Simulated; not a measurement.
# C2HBrF2O: one molecule under many settings

How do the results and run time of C2HBrF2O respond when the settings are drawn wide?

Computed with an electronic-structure code, Gaussian basis. Level: the settings change from run to run.

## (1) The geometry

The structure was relaxed beforehand with PBE0-D4 in a triple-zeta def2 set.

7 atoms, charge 0, spin multiplicity 1.

Atoms are counted from 1 here; the program's logs count them from 0.

Bond lengths: O1–C2 1.189 Å, C2–C3 1.531 Å, C2–H7 1.106 Å, C3–F4 1.320 Å, C3–F5 1.337 Å, C3–Br6 1.949 Å. Angles: O1–C2–C3 122.5°, O1–C2–H7 124.5°, C3–C2–H7 113.0°, C2–C3–F4 112.6°, C2–C3–F5 109.9°, C2–C3–Br6 106.2°, F4–C3–F5 108.9°, F4–C3–Br6 110.2°, F5–C3–Br6 109.1°.

## (2) wPBEh/aug-cc-pVDZ

Set apart from the defaults: charge +1, multiplicity 2, a grid of angular degree 11.

Contents of in.yaml:

```yaml
crystal:
  periodic: [false, false, false]
  atoms:
    - {symbol: O, position_ang: [0.105939, -1.874660, 0.302160]}
    - {symbol: C, position_ang: [-0.398289, -0.857909, -0.053735]}
    - {symbol: C, position_ang: [0.363473, 0.470018, -0.089619]}
    - {symbol: F, position_ang: [1.664271, 0.313007, 0.067696]}
    - {symbol: F, position_ang: [0.139359, 1.091508, -1.252012]}
    - {symbol: Br, position_ang: [-0.362816, 1.551251, 1.360453]}
    - {symbol: H, position_ang: [-1.450638, -0.761217, -0.380743]}
basis:
  gaussian: {orbitals: aug-cc-pVDZ, final_grid: {core_spheres: 5, valence_spheres: 4, degree: 11}}
total_charge: 1
magnetization: {spin_polarized: true, initial_magnetization: 1}
hamiltonian: {xc: {name: wPBEh}}
output: {forces: true}
```

Started as:

```
> dft run in.yaml --threads 4 --pin off --events-out ev --progress --plain --max-ram 10444MiB
```

Standard output, shortened:

```text
Functional definition: wPBEh
  name "wPBEh"
  cite "Heyd, Scuseria & Ernzerhof, J. Chem. Phys. 118, 8207 (2003) doi:10.1063/1.1564060"
  cite "Krukau, Vydrov, Izmaylov & Scuseria, J. Chem. Phys. 125, 224106 (2006) doi:10.1063/1.2404663"
  cite "Heyd & Scuseria, J. Chem. Phys. 120, 7274 (2004) doi:10.1063/1.1668634"
  cite "Ernzerhof & Perdew, J. Chem. Phys. 109, 3313 (1998) doi:10.1063/1.476928"
  cite "Perdew, Burke & Ernzerhof, Phys. Rev. Lett. 77, 3865 (1996) doi:10.1103/PhysRevLett.77.3865"
  parent pbe
[...]
1593 factors; integrals over basis functions are off by at most 4.7e-4 eV
181 factors; integrals over basis functions are off by at most 4.8e-7 eV
[...]
mean field -79588.90893852 eV, -2924.8384561905 hartree, gradient 1.0e-5 eV, S^2 0.762340; 6 other end points of the search recorded, 0 dependent functions left out
[...]
reference -79588.90899412 eV, -2924.8384582340 hartree; 37, 36 occupied and 123, 124 virtual orbitals, 1593 factors
Total energy: -79588.90899412 eV, -2924.8384582340 hartree
Atom 0 at     0.105939    -1.874660     0.302160 Å, force    -0.050978     0.224296     0.059825 eV/Å
Atom 1 at    -0.398289    -0.857909    -0.053735 Å, force    -0.766689    -1.172127     0.163547 eV/Å
Atom 2 at     0.363473     0.470018    -0.089619 Å, force     1.746351     2.844702    -0.186073 eV/Å
Atom 3 at     1.664271     0.313007     0.067696 Å, force    -0.518840    -0.338563    -0.075679 eV/Å
Atom 4 at     0.139359     1.091508    -1.252012 Å, force    -0.256780    -0.823629     0.403350 eV/Å
Atom 5 at    -0.362816     1.551251     1.360453 Å, force     0.025223    -0.556887    -0.069324 eV/Å
Atom 6 at    -1.450638    -0.761217    -0.380743 Å, force    -0.178287    -0.177792    -0.295645 eV/Å
Dipole moment:    -0.513751    -0.574994    -0.178316 e Å
```

It took 16 s on 4 threads of Arm Neoverse V1, shared host; peak memory 0.7 GiB.

Largest force 3.343 eV/Å, ⟨S²⟩ 0.762.

## (3) wB97M-V/cc-pVDZ

Options: multiplicity 3, the search for lower states set to off.

Edit in.yaml of step 2 so:

```diff
@@ -11,6 +11,5 @@
 basis:
-  gaussian: {orbitals: aug-cc-pVDZ, final_grid: {core_spheres: 5, valence_spheres: 4, degree: 11}}
-total_charge: 1
-magnetization: {spin_polarized: true, initial_magnetization: 1}
-hamiltonian: {xc: {name: wPBEh}}
-output: {forces: true}
+  gaussian: {orbitals: cc-pVDZ}
+magnetization: {spin_polarized: true, initial_magnetization: 2}
+hamiltonian: {xc: {name: wB97M-V}}
+scf: {lower_state_search: off}
```

Same command.

Standard output, shortened:

```text
Functional definition: wB97M-V
  name "wB97M-V"
  cite "Mardirossian & Head-Gordon, J. Chem. Phys. 144, 214110 (2016) doi:10.1063/1.4952647"
  cite "Becke, J. Chem. Phys. 107, 8554 (1997) doi:10.1063/1.475007"
  cite "Vydrov & Van Voorhis, J. Chem. Phys. 133, 244103 (2010) doi:10.1063/1.3521275"
  # Of w^i u^j: cxij and so on, Table III.
[...]
  gx(w, u) = 1 - cx + cx01*u + cx10*w
  gss(w, u) = css00 + css04*u^4 + css10*w + css20*w^2 + css43*w^4*u^3
  gos(w, u) = cos00 + cos10*w + (cos20 + cos21*u)*w^2 + (cos60 + cos61*u)*w^6
[...]
      + integral(e_c_pw_mod_opposite_spin*gos(b97_w_opposite, b97_u_opposite)) + vv10(b, c)
[...]
1006 factors; integrals over basis functions are off by at most 9.6e-4 eV
216 factors; integrals over basis functions are off by at most 2.6e-6 eV
[...]
mean field -79606.19008851 eV, -2925.4735267389 hartree, gradient 7.4e-6 eV, S^2 2.006308; 0 other end points of the search recorded, 0 dependent functions left out
reference -79606.19011410 eV, -2925.4735276794 hartree; 38, 36 occupied and 64, 66 virtual orbitals, 1006 factors
Total energy: -79606.19011410 eV, -2925.4735276794 hartree
Checks for a lower state left out: stability, starts, cluster_reference, orbital_swaps, neighbouring_geometries, increment
```

Wall time 11 s (4 threads of Arm Neoverse V1, shared host).

⟨S²⟩ 2.006.

## (4) PBE0/def2-TZVPD

Options: multiplicity 3, restricted open-shell orbitals, density fitting with cc-pVTZ-jkfit, a point charge of 0.50 e beside it, high accuracy.

Edit in.yaml of step 3 so:

```diff
@@ -11,5 +11,6 @@
 basis:
-  gaussian: {orbitals: cc-pVDZ}
-magnetization: {spin_polarized: true, initial_magnetization: 2}
-hamiltonian: {xc: {name: wB97M-V}}
-scf: {lower_state_search: off}
+  gaussian: {orbitals: def2-TZVPD, fitting: {mean_field: cc-pVTZ-jkfit}, point_charges: [{charge: 0.50, position_ang: [4.932, 0.587, -0.516]}]}
+magnetization: {spin_polarized: false, initial_magnetization: 2}
+hamiltonian: {xc: {name: PBE0}}
+accuracy: high
+output: {forces: true}
```

The command is unchanged.

Standard output, shortened:

```text
Functional definition: PBE0
  name "PBE0"
  cite "Adamo & Barone, J. Chem. Phys. 110, 6158 (1999) doi:10.1063/1.478522"
  cite "Perdew, Burke & Ernzerhof, Phys. Rev. Lett. 77, 3865 (1996) doi:10.1103/PhysRevLett.77.3865"
  parent pbe
[...]
632 factors; integrals over basis functions are off by at most 8.3e-1 eV
[...]
mean field -79599.42301575 eV, -2925.2248414020 hartree, gradient 6.3e-8 eV, S^2 2.000000; 1 other end points of the search recorded, 0 dependent functions left out
[...]
reference -79599.42302039 eV, -2925.2248415727 hartree; 38, 36 occupied and 222, 224 virtual orbitals, 632 factors
Total energy: -79599.42302039 eV, -2925.2248415727 hartree
Atom 0 at     0.105939    -1.874660     0.302160 Å, force     2.647509    -5.534418     2.153018 eV/Å
Atom 1 at    -0.398289    -0.857909    -0.053735 Å, force    -2.328920     6.039901    -2.778117 eV/Å
Atom 2 at     0.363473     0.470018    -0.089619 Å, force    -1.460209    -1.230274    -0.213113 eV/Å
Atom 3 at     1.664271     0.313007     0.067696 Å, force     0.627749    -0.059010     0.065645 eV/Å
Atom 4 at     0.139359     1.091508    -1.252012 Å, force     0.094546     0.236862     0.183423 eV/Å
Atom 5 at    -0.362816     1.551251     1.360453 Å, force     0.096643     0.735295     0.369324 eV/Å
Atom 6 at    -1.450638    -0.761217    -0.380743 Å, force     0.362547    -0.187820     0.211194 eV/Å
Dipole moment:    -0.409419    -0.075353    -0.025224 e Å
```

Run time: 37 s. Hardware: 4 threads of Arm Neoverse V1, shared host; peak memory 1 GiB.

Largest force 7.044 eV/Å, dipole 2.00 D.

## (5) SPW92/pcseg-2

This run has atoms shaken by 0.08 Å, high accuracy.

Contents of in.yaml:

```yaml
crystal:
  periodic: [false, false, false]
  atoms:
    - {symbol: O, position_ang: [0.120737, -1.910712, 0.275681]}
    - {symbol: C, position_ang: [-0.450235, -0.815622, -0.119145]}
    - {symbol: C, position_ang: [0.373795, 0.348916, -0.029905]}
    - {symbol: F, position_ang: [1.800365, 0.348460, 0.175654]}
    - {symbol: F, position_ang: [0.208650, 1.092447, -1.336033]}
    - {symbol: Br, position_ang: [-0.356278, 1.599265, 1.291556]}
    - {symbol: H, position_ang: [-1.411259, -0.615821, -0.412048]}
basis:
  gaussian: {orbitals: pcseg-2}
hamiltonian: {xc: {name: SPW92}}
accuracy: high
output: {forces: true}
```

Launched as before.

Standard output, shortened:

```text
Functional definition: SPW92
  name "SPW92"
  cite "Dirac, Proc. Camb. Phil. Soc. 26, 376 (1930) doi:10.1017/S0305004100016108"
  cite "Slater, Phys. Rev. 81, 385 (1951) doi:10.1103/PhysRev.81.385"
  cite "Perdew & Wang, Phys. Rev. B 45, 13244 (1992) doi:10.1103/PhysRevB.45.13244"
[...]
3601 factors; integrals over basis functions are off by at most 5.7e-9 eV
[...]
mean field -79456.34697543 eV, -2919.9668939008 hartree, gradient 4.9e-8 eV, S^2 0.000000; 0 other end points of the search recorded, 0 dependent functions left out
[...]
reference -79456.34697850 eV, -2919.9668940136 hartree; 37, 37 occupied and 170, 170 virtual orbitals, 3601 factors
Total energy: -79456.34697850 eV, -2919.9668940136 hartree
Atom 0 at     0.120737    -1.910712     0.275681 Å, force    -3.117809     4.023751    -1.891862 eV/Å
Atom 1 at    -0.450235    -0.815622    -0.119145 Å, force     6.187129    -5.916029     3.266813 eV/Å
Atom 2 at     0.373795     0.348916    -0.029905 Å, force     3.686128     5.433048    -2.027804 eV/Å
Atom 3 at     1.800365     0.348460     0.175654 Å, force    -4.043428    -0.927388    -0.620290 eV/Å
Atom 4 at     0.208650     1.092447    -1.336033 Å, force     0.377981    -1.873399     2.641788 eV/Å
Atom 5 at    -0.356278     1.599265     1.291556 Å, force     0.117940    -0.757303    -0.338156 eV/Å
Atom 6 at    -1.411259    -0.615821    -0.412048 Å, force    -3.207942     0.017319    -1.030490 eV/Å
Dipole moment:    -0.448949     0.195393     0.070962 e Å
```

Wall time 14 s (4 threads of Arm Neoverse V1, shared host); peak memory 1 GiB.

Largest force 9.163 eV/Å, dipole 2.38 D.

## (6) wB97M-V/def2-SVP

This run has charge +1, multiplicity 2, the search for lower states set to full.

Contents of in.yaml:

```yaml
crystal:
  periodic: [false, false, false]
  atoms:
    - {symbol: O, position_ang: [0.105939, -1.874660, 0.302160]}
    - {symbol: C, position_ang: [-0.398289, -0.857909, -0.053735]}
    - {symbol: C, position_ang: [0.363473, 0.470018, -0.089619]}
    - {symbol: F, position_ang: [1.664271, 0.313007, 0.067696]}
    - {symbol: F, position_ang: [0.139359, 1.091508, -1.252012]}
    - {symbol: Br, position_ang: [-0.362816, 1.551251, 1.360453]}
    - {symbol: H, position_ang: [-1.450638, -0.761217, -0.380743]}
basis:
  gaussian: {orbitals: def2-SVP}
total_charge: 1
magnetization: {spin_polarized: true, initial_magnetization: 1}
hamiltonian: {xc: {name: wB97M-V}}
scf: {lower_state_search: full}
```

The command is unchanged.

Standard output, shortened:

```text
Functional definition: wB97M-V
  name "wB97M-V"
  cite "Mardirossian & Head-Gordon, J. Chem. Phys. 144, 214110 (2016) doi:10.1063/1.4952647"
  cite "Becke, J. Chem. Phys. 107, 8554 (1997) doi:10.1063/1.475007"
  cite "Vydrov & Van Voorhis, J. Chem. Phys. 133, 244103 (2010) doi:10.1063/1.3521275"
  # Of w^i u^j: cxij and so on, Table III.
[...]
  gx(w, u) = 1 - cx + cx01*u + cx10*w
  gss(w, u) = css00 + css04*u^4 + css10*w + css20*w^2 + css43*w^4*u^3
  gos(w, u) = cos00 + cos10*w + (cos20 + cos21*u)*w^2 + (cos60 + cos61*u)*w^6
[...]
      + integral(e_c_pw_mod_opposite_spin*gos(b97_w_opposite, b97_u_opposite)) + vv10(b, c)
1035 factors; integrals over basis functions are off by at most 1.4e-3 eV
196 factors; integrals over basis functions are off by at most 2.2e-6 eV
[...]
mean field -79583.21732386 eV, -2924.6292932097 hartree, gradient 2.6e-5 eV, S^2 0.760540; 8 other end points of the search recorded, 0 dependent functions left out
reference -79583.21734826 eV, -2924.6292941063 hartree; 37, 36 occupied and 70, 71 virtual orbitals, 1035 factors
Total energy: -79583.21734826 eV, -2924.6292941063 hartree
```

It took 34 s on 4 threads of Arm Neoverse V1, shared host; peak memory 0.76 GiB.

⟨S²⟩ 0.761.

## (7) MP2/aug-cc-pVTZ

Edit in.yaml of step 6 so:

```diff
@@ -11,6 +11,4 @@
 basis:
-  gaussian: {orbitals: def2-SVP}
-total_charge: 1
-magnetization: {spin_polarized: true, initial_magnetization: 1}
-hamiltonian: {xc: {name: wB97M-V}}
-scf: {lower_state_search: full}
+  gaussian: {orbitals: aug-cc-pVTZ}
+hamiltonian: {xc: {name: HF}}
+correlation: {method: mp2}
```

The command is unchanged.

Standard output:

```text
Functional definition: HF
  name "HF"
  cite "Fock, Z. Phys. 61, 126 (1930) doi:10.1007/BF01340294"
  parent pbe
  exchange = exact_x
  correlation = 0
1928 factors; integrals over basis functions are off by at most 9.0e-4 eV
mean field evaluation 1: about -79523.8690 eV, gradient 4.9e1 eV
mean field evaluation 2: about -79524.0369 eV, gradient 4.9e1 eV
mean field evaluation 4: about -79528.7025 eV, gradient 4.6e0 eV
mean field evaluation 8: about -79528.8053 eV, gradient 6.1e-1 eV
mean field evaluation 16: about -79528.8084 eV, gradient 3.5e-6 eV
mean field -79528.80841224 eV, -2922.6298025873 hartree, gradient 3.5e-6 eV, S^2 0.000000; 0 other end points of the search recorded, 0 dependent functions left out
14 core orbitals not correlated: weight in the atoms' cores, before any rotation towards them, 1.000 or more for the frozen orbitals, at most 0.000 for the correlated occupied ones
reference -79528.80841224 eV, -2922.6298025873 hartree; 23, 23 occupied and 275, 275 virtual orbitals, 1928 factors
second order -35.34862820 eV of doubles, -0.00000000 eV of singles
Total energy: -79564.15704044 eV, -2923.9288407135 hartree
```

It took 20 s on 4 threads of Arm Neoverse V1, shared host; peak memory 1.3 GiB.

## (8) wB97X/def2-TZVPP

Set apart from the defaults: unrestricted orbitals.

Edit in.yaml of step 7 so:

```diff
@@ -11,4 +11,4 @@
 basis:
-  gaussian: {orbitals: aug-cc-pVTZ}
-hamiltonian: {xc: {name: HF}}
-correlation: {method: mp2}
+  gaussian: {orbitals: def2-TZVPP}
+magnetization: {spin_polarized: true, initial_magnetization: 0}
+hamiltonian: {xc: {name: wB97X}}
```

Same command.

Standard output, shortened:

```text
Functional definition: wB97X
  name "wB97X"
  cite "Chai & Head-Gordon, J. Chem. Phys. 128, 084106 (2008) doi:10.1063/1.2834918"
  cite "Becke, J. Chem. Phys. 107, 8554 (1997) doi:10.1063/1.475007"
[...]
  # The coefficients of nought are those of the uniform gas.
[...]
      + exact_x_lr(omega)
[...]
      + integral(e_c_pw_opposite_spin*poly(b97_u_opposite, 1, cos1, cos2, cos3, cos4))
1290 factors; their error is unknown
230 factors; integrals over basis functions are off by at most 2.5e-5 eV
[...]
mean field -79619.19173093 eV, -2925.9513282852 hartree, gradient 5.8e-5 eV, S^2 0.000000; 0 other end points of the search recorded, 0 dependent functions left out
reference -79619.19170676 eV, -2925.9513273969 hartree; 37, 37 occupied and 180, 180 virtual orbitals, 1290 factors
Total energy: -79619.19170676 eV, -2925.9513273969 hartree
```

Run time: 20 s. Hardware: 4 threads of Arm Neoverse V1, shared host; peak memory 1 GiB.

⟨S²⟩ 0.000.

## (9) B97M-V/aug-cc-pVDZ

Options: a point charge of 0.50 e beside it.

Edit in.yaml of step 8 so:

```diff
@@ -11,4 +11,4 @@
 basis:
-  gaussian: {orbitals: def2-TZVPP}
-magnetization: {spin_polarized: true, initial_magnetization: 0}
-hamiltonian: {xc: {name: wB97X}}
+  gaussian: {orbitals: aug-cc-pVDZ, point_charges: [{charge: 0.50, position_ang: [4.184, 0.615, 0.995]}]}
+hamiltonian: {xc: {name: B97M-V}}
+output: {forces: true}
```

Same command.

Standard output, shortened:

```text
Functional definition: B97M-V
  name "B97M-V"
  cite "Mardirossian & Head-Gordon, J. Chem. Phys. 142, 074111 (2015) doi:10.1063/1.4907719"
  cite "Becke, J. Chem. Phys. 107, 8554 (1997) doi:10.1063/1.475007"
  cite "Vydrov & Van Voorhis, J. Chem. Phys. 133, 244103 (2010) doi:10.1063/1.3521275"
  # Of w^i u^j: cxij and so on, Table III.
[...]
  gx(w, u) = cx00 + cx01*u + cx02*u^2 + (cx10 + cx11*u)*w
  gss(w, u) = css00 + css02*u^2 + css10*w + (css32*w^3 + css42*w^4)*u^2
  gos(w, u) = cos00 + cos01*u + cos03*u^3 + cos10*w + cos32*w^3*u^2
[...]
      + integral(e_c_pw_mod_opposite_spin*gos(b97_w_opposite, b97_u_opposite)) + vv10(b, c)
1500 factors; their error is unknown
[...]
mean field -79602.17879898 eV, -2925.3261145678 hartree, gradient 7.0e-5 eV, S^2 0.000000; 0 other end points of the search recorded, 0 dependent functions left out
[...]
reference -79602.17889258 eV, -2925.3261180077 hartree; 37, 37 occupied and 123, 123 virtual orbitals, 1500 factors
Total energy: -79602.17889258 eV, -2925.3261180077 hartree
Atom 0 at     0.105939    -1.874660     0.302160 Å, force     0.400033    -0.533791     0.218781 eV/Å
Atom 1 at    -0.398289    -0.857909    -0.053735 Å, force    -0.235323     0.538272    -0.240797 eV/Å
Atom 2 at     0.363473     0.470018    -0.089619 Å, force    -1.384359    -0.171181     0.265651 eV/Å
Atom 3 at     1.664271     0.313007     0.067696 Å, force     1.188928    -0.111175     0.098769 eV/Å
Atom 4 at     0.139359     1.091508    -1.252012 Å, force     0.083727     0.199861    -0.341135 eV/Å
Atom 5 at    -0.362816     1.551251     1.360453 Å, force     0.066714     0.064212     0.028506 eV/Å
Atom 6 at    -1.450638    -0.761217    -0.380743 Å, force    -0.039895     0.034525    -0.011039 eV/Å
Dipole moment:    -0.470154     0.175243    -0.100387 e Å
```

Run time: 11 s. Hardware: 4 threads of Arm Neoverse V1, shared host.

Largest force 1.420 eV/Å, dipole 2.46 D.

## (10) HF/def2-TZVPP

Set apart from the defaults: unrestricted orbitals, finite nuclei, a point charge of -1.00 e beside it, the search for lower states set to light.

Edit in.yaml of step 9 so:

```diff
@@ -11,4 +11,5 @@
 basis:
-  gaussian: {orbitals: aug-cc-pVDZ, point_charges: [{charge: 0.50, position_ang: [4.184, 0.615, 0.995]}]}
-hamiltonian: {xc: {name: B97M-V}}
-output: {forces: true}
+  gaussian: {orbitals: def2-TZVPP, nuclear_model: gaussian, point_charges: [{charge: -1.00, position_ang: [4.235, 0.849, 0.058]}]}
+magnetization: {spin_polarized: true, initial_magnetization: 0}
+hamiltonian: {xc: {name: HF}}
+scf: {lower_state_search: light}
```

Launched as before.

Standard output:

```text
Functional definition: HF
  name "HF"
  cite "Fock, Z. Phys. 61, 126 (1930) doi:10.1007/BF01340294"
  parent pbe
  exchange = exact_x
  correlation = 0
1556 factors; their error is unknown
mean field evaluation 1: about -79520.6623 eV, gradient 3.5e1 eV
mean field evaluation 2: about -79522.8295 eV, gradient 2.9e1 eV
mean field evaluation 4: about -79525.5495 eV, gradient 1.4e0 eV
mean field evaluation 8: about -79525.5638 eV, gradient 7.1e-2 eV
mean field evaluation 16: about -79527.5116 eV, gradient 1.6e-5 eV
mean field evaluation 32: about -79526.1880 eV, gradient 7.0e0 eV
mean field -79527.51162933 eV, -2922.5821466945 hartree, gradient 1.5e-5 eV, S^2 0.000000; 0 other end points of the search recorded, 0 dependent functions left out
reference -79527.51162933 eV, -2922.5821466945 hartree; 37, 37 occupied and 180, 180 virtual orbitals, 1556 factors
Total energy: -79527.51162933 eV, -2922.5821466945 hartree
```

It took 16 s on 4 threads of Arm Neoverse V1, shared host; peak memory 1.2 GiB.

⟨S²⟩ 0.000.

## (11) All runs side by side

```csv
level,charge,multiplicity,geometry,functions,energy (eV),time
wPBEh/aug-cc-pVDZ,1,2,relaxed,160,-79588.909,16 s
wB97M-V/cc-pVDZ,0,3,relaxed,102,-79606.190,11 s
PBE0/def2-TZVPD,0,3,"relaxed, point charge",260,-79599.423,37 s
SPW92/pcseg-2,0,1,shaken,207,-79456.347,14 s
wB97M-V/def2-SVP,1,2,relaxed,107,-79583.217,34 s
MP2/aug-cc-pVTZ,0,1,relaxed,312,-79564.157,20 s
wB97X/def2-TZVPP,0,1,relaxed,217,-79619.192,20 s
B97M-V/aug-cc-pVDZ,0,1,"relaxed, point charge",160,-79602.179,11 s
HF/def2-TZVPP,0,1,"relaxed, point charge",217,-79527.512,16 s
```

## (12) What came out

| quantity | value |
| --- | --- |
| runs | 9 |
| quickest | B97M-V/aug-cc-pVDZ, 11 s |
| slowest | PBE0/def2-TZVPD, 37 s |
| spread of total energies, same state and geometry | 55.0 eV |

**Reading.** PBE0/def2-TZVPD took 4 times as long as B97M-V/aug-cc-pVDZ. The jobs differ in tasks and options as well as level. Total energies at one charge and spin differ by 55 eV between levels, so only differences within one level mean anything.
